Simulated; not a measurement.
# C₄H₅F₃O₂: single points with varied inputs, part 2 of 2

Gaussian basis; the settings change from run to run. The steps go on from the part before.

### 7 wB97/def2-TZVPP

Options: coordinates scaled by 0.92, the search for lower states set to light.

File in.yaml:

```yaml
crystal:
  periodic: [false, false, false]
  atoms:
    - {symbol: C, position_ang: [-0.339527, -0.238666, -1.871370]}
    - {symbol: C, position_ang: [-0.182362, 0.824520, -0.995348]}
    - {symbol: O, position_ang: [-0.405356, 0.446549, 0.257084]}
    - {symbol: C, position_ang: [0.530112, -0.053722, 0.844715]}
    - {symbol: O, position_ang: [1.549052, -0.218053, 0.468961]}
    - {symbol: C, position_ang: [0.121507, -0.421388, 2.156031]}
    - {symbol: F, position_ang: [1.050810, -0.908850, 2.769799]}
    - {symbol: F, position_ang: [-0.787150, -1.245021, 2.104708]}
    - {symbol: F, position_ang: [-0.283577, 0.557847, 2.773970]}
    - {symbol: H, position_ang: [0.350379, -0.947718, -1.703796]}
    - {symbol: H, position_ang: [-1.254038, -0.643348, -1.782062]}
    - {symbol: H, position_ang: [-0.229822, 0.087460, -2.815474]}
    - {symbol: H, position_ang: [-0.860262, 1.544676, -1.157373]}
    - {symbol: H, position_ang: [0.740252, 1.215722, -1.049827]}
basis:
  gaussian: {orbitals: def2-TZVPP}
hamiltonian: {xc: {name: wB97}}
scf: {lower_state_search: light}
output: {forces: true}
```

Started as:

```
$ dft run in.yaml --threads 2 --pin off --events-out ev --progress --plain --max-ram 20480MiB --backend cuda --devices 0, --max-vram 18GiB
```

The program printed:

```text
Functional definition: wB97
  name "wB97"
  cite "Chai & Head-Gordon, J. Chem. Phys. 128, 084106 (2008) doi:10.1063/1.2834918"
  cite "Becke, J. Chem. Phys. 107, 8554 (1997) doi:10.1063/1.475007"
  parameter omega = 0.4/bohr
  parameter cx1 = 1.13116
  parameter cx2 = -2.74915
  parameter cx3 = 12.0900
  parameter cx4 = -5.71642
  parameter css1 = -2.55352
  parameter css2 = 11.8926
  parameter css3 = -26.9452
  parameter css4 = 17.0927
  parameter cos1 = 3.99051
  parameter cos2 = -17.0066
  parameter cos3 = 1.07292
  parameter cos4 = 8.88211
  # The coefficients of nought are those of the uniform gas.
  exchange = spin_sum(e_x_unif_sr(omega)*poly(b97_u_x, 1, cx1, cx2, cx3, cx4)) + exact_x_lr(omega)
  correlation = spin_sum(e_c_pw_same_spin*poly(b97_u_same, 1, css1, css2, css3, css4))
      + integral(e_c_pw_opposite_spin*poly(b97_u_opposite, 1, cos1, cos2, cos3, cos4))
1785 factors; their error is unknown
509 factors; integrals over basis functions are off by at most 1.4e-5 eV
mean field evaluation 1: about -16467.2859 eV, gradient 7.0e1 eV
mean field evaluation 2: about -16469.4229 eV, gradient 6.4e1 eV
mean field evaluation 4: about -16474.8614 eV, gradient 3.5e0 eV
mean field evaluation 8: about -16474.8827 eV, gradient 5.0e-2 eV
mean field evaluation 16: about -16474.8423 eV, gradient 5.9e-4 eV
mean field -16474.84226133 eV, -605.4392860546 hartree, gradient 4.8e-5 eV, S^2 0.000000; 0 other end points of the search recorded, 0 dependent functions left out
the calculation of the forces begins
reference -16474.84225173 eV, -605.4392857020 hartree; 36, 36 occupied and 313, 313 virtual orbitals, 1785 factors
Total energy: -16474.84225173 eV, -605.4392857020 hartree
Atom 0 at    -0.339527    -0.238666    -1.871370 Å, force    -0.108091    -0.874752    -1.113238 eV/Å
Atom 1 at    -0.182362     0.824520    -0.995348 Å, force    -0.208368     1.388633    -0.485145 eV/Å
Atom 2 at    -0.405356     0.446549     0.257084 Å, force    -6.882514     2.166178     0.385374 eV/Å
Atom 3 at     0.530112    -0.053722     0.844715 Å, force    -4.954867    -0.190632     4.483795 eV/Å
Atom 4 at     1.549052    -0.218053     0.468961 Å, force    13.129229    -2.119639    -4.851431 eV/Å
Atom 5 at     0.121507    -0.421388     2.156031 Å, force     0.802991     0.663521    -2.380425 eV/Å
Atom 6 at     1.050810    -0.908850     2.769799 Å, force     7.174868    -3.684210     4.527980 eV/Å
Atom 7 at    -0.787150    -1.245021     2.104708 Å, force    -6.591673    -5.976578    -0.633935 eV/Å
Atom 8 at    -0.283577     0.557847     2.773970 Å, force    -2.902122     7.284026     4.296684 eV/Å
Atom 9 at     0.350379    -0.947718    -1.703796 Å, force     2.620573    -2.818165     0.537449 eV/Å
Atom 10 at    -1.254038    -0.643348    -1.782062 Å, force    -3.501247    -1.619568     0.258211 eV/Å
Atom 11 at    -0.229822     0.087460    -2.815474 Å, force     0.397579     1.049805    -3.654156 eV/Å
Atom 12 at    -0.860262     1.544676    -1.157373 Å, force    -2.527082     3.001919    -0.958306 eV/Å
Atom 13 at     0.740252     1.215722    -1.049827 Å, force     3.550724     1.729461    -0.412858 eV/Å
Dipole moment:    -0.284263     0.205116    -0.445730 e Å
```

Run time: 3 s. Hardware: 1 × H100 (card shared with other runs) with 2 threads of AMD EPYC 7R13, shared host; peak host memory 0.95 GiB.

Largest force 14.156 eV/Å, dipole 2.72 D.

### 8 r2SCAN0/def2-TZVPD

File in.yaml:

```yaml
crystal:
  periodic: [false, false, false]
  atoms:
    - {symbol: C, position_ang: [-0.369051, -0.259419, -2.034098]}
    - {symbol: C, position_ang: [-0.198219, 0.896218, -1.081900]}
    - {symbol: O, position_ang: [-0.440604, 0.485379, 0.279440]}
    - {symbol: C, position_ang: [0.576209, -0.058393, 0.918169]}
    - {symbol: O, position_ang: [1.683752, -0.237014, 0.509740]}
    - {symbol: C, position_ang: [0.132073, -0.458031, 2.343511]}
    - {symbol: F, position_ang: [1.142185, -0.987880, 3.010651]}
    - {symbol: F, position_ang: [-0.855598, -1.353284, 2.287726]}
    - {symbol: F, position_ang: [-0.308236, 0.606355, 3.015185]}
    - {symbol: H, position_ang: [0.380847, -1.030128, -1.851953]}
    - {symbol: H, position_ang: [-1.363085, -0.699291, -1.937024]}
    - {symbol: H, position_ang: [-0.249807, 0.095066, -3.060298]}
    - {symbol: H, position_ang: [-0.935068, 1.678996, -1.258014]}
    - {symbol: H, position_ang: [0.804622, 1.321437, -1.141116]}
basis:
  gaussian: {orbitals: def2-TZVPD}
hamiltonian: {xc: {name: r2SCAN0}}
```

The command is unchanged.

The program printed:

```text
Functional definition: r2SCAN0
  name "r2SCAN0"
  cite "Bursch, Neugebauer, Ehlert & Grimme, J. Chem. Phys. 156, 134105 (2022) doi:10.1063/5.0086040"
  cite "Furness, Kaplan, Ning, Perdew & Sun, J. Phys. Chem. Lett. 11, 8208 (2020) doi:10.1021/acs.jpclett.0c02405"
  cite "Furness, Kaplan, Ning, Perdew & Sun, J. Phys. Chem. Lett. 11, 9248 (2020) doi:10.1021/acs.jpclett.0c03077"
  parent r2scan
  parameter a = 0.25
  parameter k0 = 0.174
  parameter k1 = 0.065
  parameter a1 = 4.9479
  exchange = (1 - a)*r2scan_x(k0 = k0, k1 = k1, a1 = a1) + a*exact_x
  correlation = r2scan_c
1910 factors; their error is unknown
mean field evaluation 1: about -16463.1572 eV, gradient 7.1e1 eV
mean field evaluation 2: about -16456.7442 eV, gradient 9.4e1 eV
mean field evaluation 4: about -16471.5582 eV, gradient 5.9e0 eV
mean field evaluation 8: about -16471.6214 eV, gradient 2.0e-1 eV
mean field evaluation 16: about -16471.6366 eV, gradient 7.4e-4 eV
mean field -16471.63658666 eV, -605.3214796836 hartree, gradient 2.3e-5 eV, S^2 0.000000; 0 other end points of the search recorded, 0 dependent functions left out
reference -16471.63660483 eV, -605.3214803514 hartree; 36, 36 occupied and 357, 357 virtual orbitals, 1910 factors
Total energy: -16471.63660483 eV, -605.3214803514 hartree
```

Wall time 2.4 s (1 × H100 (card shared with other runs) with 2 threads of AMD EPYC 7R13, shared host); peak host memory 0.91 GiB.

### 9 wB97/def2-TZVPD

Set apart from the defaults: high accuracy, the search for lower states set to light.

in.yaml, as its differences from that of step 8:

```diff
@@ -19,2 +19,5 @@
   gaussian: {orbitals: def2-TZVPD}
-hamiltonian: {xc: {name: r2SCAN0}}
+hamiltonian: {xc: {name: wB97}}
+accuracy: high
+scf: {lower_state_search: light}
+output: {forces: true}
```

Same command.

The program printed:

```text
Functional definition: wB97
  name "wB97"
  cite "Chai & Head-Gordon, J. Chem. Phys. 128, 084106 (2008) doi:10.1063/1.2834918"
  cite "Becke, J. Chem. Phys. 107, 8554 (1997) doi:10.1063/1.475007"
  parameter omega = 0.4/bohr
  parameter cx1 = 1.13116
  parameter cx2 = -2.74915
  parameter cx3 = 12.0900
  parameter cx4 = -5.71642
  parameter css1 = -2.55352
  parameter css2 = 11.8926
  parameter css3 = -26.9452
  parameter css4 = 17.0927
  parameter cos1 = 3.99051
  parameter cos2 = -17.0066
  parameter cos3 = 1.07292
  parameter cos4 = 8.88211
  # The coefficients of nought are those of the uniform gas.
  exchange = spin_sum(e_x_unif_sr(omega)*poly(b97_u_x, 1, cx1, cx2, cx3, cx4)) + exact_x_lr(omega)
  correlation = spin_sum(e_c_pw_same_spin*poly(b97_u_same, 1, css1, css2, css3, css4))
      + integral(e_c_pw_opposite_spin*poly(b97_u_opposite, 1, cos1, cos2, cos3, cos4))
6457 factors; integrals over basis functions are off by at most 2.5e-8 eV
1180 factors; integrals over basis functions are off by at most 2.2e-9 eV
mean field evaluation 1: about -16471.0496 eV, gradient 7.0e1 eV
mean field evaluation 2: about -16470.0212 eV, gradient 8.0e1 eV
mean field evaluation 4: about -16479.0848 eV, gradient 4.6e0 eV
mean field evaluation 8: about -16479.1167 eV, gradient 6.8e-2 eV
mean field evaluation 16: about -16479.1167 eV, gradient 5.2e-5 eV
mean field -16479.11668086 eV, -605.5963680753 hartree, gradient 5.8e-8 eV, S^2 0.000000; 0 other end points of the search recorded, 0 dependent functions left out
the calculation of the forces begins
reference -16479.11667910 eV, -605.5963680106 hartree; 36, 36 occupied and 357, 357 virtual orbitals, 6457 factors
Total energy: -16479.11667910 eV, -605.5963680106 hartree
Atom 0 at    -0.369051    -0.259419    -2.034098 Å, force    -0.021639    -0.109007    -0.107946 eV/Å
Atom 1 at    -0.198219     0.896218    -1.081900 Å, force    -0.002669     0.190086    -0.108188 eV/Å
Atom 2 at    -0.440604     0.485379     0.279440 Å, force    -0.179898     0.039886     0.029932 eV/Å
Atom 3 at     0.576209    -0.058393     0.918169 Å, force    -0.096425    -0.035370     0.134592 eV/Å
Atom 4 at     1.683752    -0.237014     0.509740 Å, force     0.287056    -0.048376    -0.125848 eV/Å
Atom 5 at     0.132073    -0.458031     2.343511 Å, force     0.109226     0.073696    -0.279503 eV/Å
Atom 6 at     1.142185    -0.987880     3.010651 Å, force     0.371294    -0.198722     0.256961 eV/Å
Atom 7 at    -0.855598    -1.353284     2.287726 Å, force    -0.341503    -0.303514    -0.023131 eV/Å
Atom 8 at    -0.308236     0.606355     3.015185 Å, force    -0.155258     0.370047     0.224941 eV/Å
Atom 9 at     0.380847    -1.030128    -1.851953 Å, force     0.030974    -0.027416     0.018154 eV/Å
Atom 10 at    -1.363085    -0.699291    -1.937024 Å, force    -0.021303    -0.004925     0.009166 eV/Å
Atom 11 at    -0.249807     0.095066    -3.060298 Å, force     0.005241     0.004613    -0.010820 eV/Å
Atom 12 at    -0.935068     1.678996    -1.258014 Å, force    -0.019873     0.026046    -0.016575 eV/Å
Atom 13 at     0.804622     1.321437    -1.141116 Å, force     0.034776     0.022955    -0.001734 eV/Å
Dipole moment:    -0.273360     0.228719    -0.561811 e Å
```

Wall time 15 s (1 × H100 (card shared with other runs) with 2 threads of AMD EPYC 7R13, shared host); peak host memory 1.8 GiB.

Largest force 0.493 eV/Å, dipole 3.20 D.

### 10 B3LYP/6-31++G**

in.yaml, as its differences from that of step 9:

```diff
@@ -18,6 +18,4 @@
 basis:
-  gaussian: {orbitals: def2-TZVPD}
-hamiltonian: {xc: {name: wB97}}
-accuracy: high
-scf: {lower_state_search: light}
+  gaussian: {orbitals: "6-31++G**"}
+hamiltonian: {xc: {name: B3LYP}}
 output: {forces: true}
```

Started as:

```
$ dft run in.yaml --threads 2 --pin off --events-out ev --progress --plain --max-ram 20480MiB --backend cpu
```

The program printed:

```text
Functional definition: B3LYP
  name "B3LYP"
  cite "Stephens, Devlin, Chabalowski & Frisch, J. Phys. Chem. 98, 11623 (1994) doi:10.1021/j100096a001"
  cite "Becke, Phys. Rev. A 38, 3098 (1988) doi:10.1103/PhysRevA.38.3098"
  cite "Lee, Yang & Parr, Phys. Rev. B 37, 785 (1988) doi:10.1103/PhysRevB.37.785"
  cite "Vosko, Wilk & Nusair, Can. J. Phys. 58, 1200 (1980) doi:10.1139/p80-159"
  parameter a0 = 0.2
  parameter ax = 0.72
  parameter ac = 0.81
  exchange = (1 - a0 - ax)*slater_x + ax*b88_x + a0*exact_x
  correlation = (1 - ac)*vwn_rpa_c + ac*lyp_c
1743 factors; integrals over basis functions are off by at most 1.2e-3 eV
mean field evaluation 1: about -16462.9210 eV, gradient 7.9e1 eV
mean field evaluation 2: about -16450.0532 eV, gradient 1.2e2 eV
mean field evaluation 4: about -16474.6829 eV, gradient 8.4e0 eV
mean field evaluation 8: about -16475.1380 eV, gradient 1.2e0 eV
mean field evaluation 16: about -16475.1407 eV, gradient 2.4e-4 eV
mean field -16475.14074192 eV, -605.4502550141 hartree, gradient 2.7e-5 eV, S^2 0.000000; 0 other end points of the search recorded, 0 dependent functions left out
the calculation of the forces begins
reference -16475.14111320 eV, -605.4502686583 hartree; 36, 36 occupied and 165, 165 virtual orbitals, 1743 factors
Total energy: -16475.14111320 eV, -605.4502686583 hartree
Atom 0 at    -0.369051    -0.259419    -2.034098 Å, force    -0.033529    -0.197636    -0.168551 eV/Å
Atom 1 at    -0.198219     0.896218    -1.081900 Å, force     0.038648     0.373737    -0.286426 eV/Å
Atom 2 at    -0.440604     0.485379     0.279440 Å, force    -0.465015     0.140390     0.078091 eV/Å
Atom 3 at     0.576209    -0.058393     0.918169 Å, force    -0.591436    -0.039523     0.594182 eV/Å
Atom 4 at     1.683752    -0.237014     0.509740 Å, force     1.146952    -0.186684    -0.400468 eV/Å
Atom 5 at     0.132073    -0.458031     2.343511 Å, force     0.167355     0.159101    -0.545848 eV/Å
Atom 6 at     1.142185    -0.987880     3.010651 Å, force     0.658243    -0.350416     0.449595 eV/Å
Atom 7 at    -0.855598    -1.353284     2.287726 Å, force    -0.620683    -0.571411    -0.023809 eV/Å
Atom 8 at    -0.308236     0.606355     3.015185 Å, force    -0.274988     0.669660     0.434734 eV/Å
Atom 9 at     0.380847    -1.030128    -1.851953 Å, force     0.049844    -0.077341    -0.012129 eV/Å
Atom 10 at    -1.363085    -0.699291    -1.937024 Å, force    -0.084922    -0.048989    -0.007841 eV/Å
Atom 11 at    -0.249807     0.095066    -3.060298 Å, force     0.010308     0.021695    -0.099258 eV/Å
Atom 12 at    -0.935068     1.678996    -1.258014 Å, force    -0.051561     0.060533    -0.005180 eV/Å
Atom 13 at     0.804622     1.321437    -1.141116 Å, force     0.050784     0.046885    -0.007091 eV/Å
Dipole moment:    -0.266131     0.236447    -0.594066 e Å
```

Run time: 7.5 s. Hardware: 2 threads of AMD EPYC 7R13, shared host; peak memory 0.75 GiB.

Largest force 1.229 eV/Å, dipole 3.33 D.

### 11 The runs in one table

```csv
level,charge,multiplicity,geometry,functions,energy (eV),time
revPBE0/aug-cc-pVDZ,0,1,relaxed,252,-16468.734,12 s
B3LYP/def2-TZVPD,0,1,relaxed,393,-16482.009,2.8 s
PBE0/aug-pcseg-2,1,2,"relaxed, point charge",529,-16452.098,27 s
r2SCAN0/def2-TZVPD,1,2,scaled,393,-16459.912,9 s
LC-wPBE/def2-TZVP,0,1,scaled,309,-16470.863,2.1 s
wB97/def2-TZVPP,0,1,scaled,349,-16474.842,3 s
r2SCAN0/def2-TZVPD,0,1,relaxed,393,-16471.637,2.4 s
wB97/def2-TZVPD,0,1,relaxed,393,-16479.117,15 s
B3LYP/6-31++G**,0,1,relaxed,201,-16475.141,7.5 s
```

### 12 Results

The summary covers parts 1 to 2.

```
                                         quantity                     value
                                             runs                         9
                                         quickest  LC-wPBE/def2-TZVP, 2.1 s
                                          slowest    PBE0/aug-pcseg-2, 27 s
spread of total energies, same state and geometry                   13.3 eV
                  dipole, same state and geometry            3.19 to 3.33 D
```

In words: Run time spans a factor of 13, from LC-wPBE/def2-TZVP to PBE0/aug-pcseg-2. The jobs differ in tasks and options as well as level. Total energies at one charge and spin differ by 13 eV between levels, so only differences within one level mean anything. At the PBE0-D4/def2-TZVP geometry and in the same state, the sound runs without point charges leave forces up to 1.23 eV/Å (B3LYP/6-31++G**), against 14.2 eV/Å where the atoms were moved. At that geometry and state the dipole changes by 4 % between the lowest and highest value.
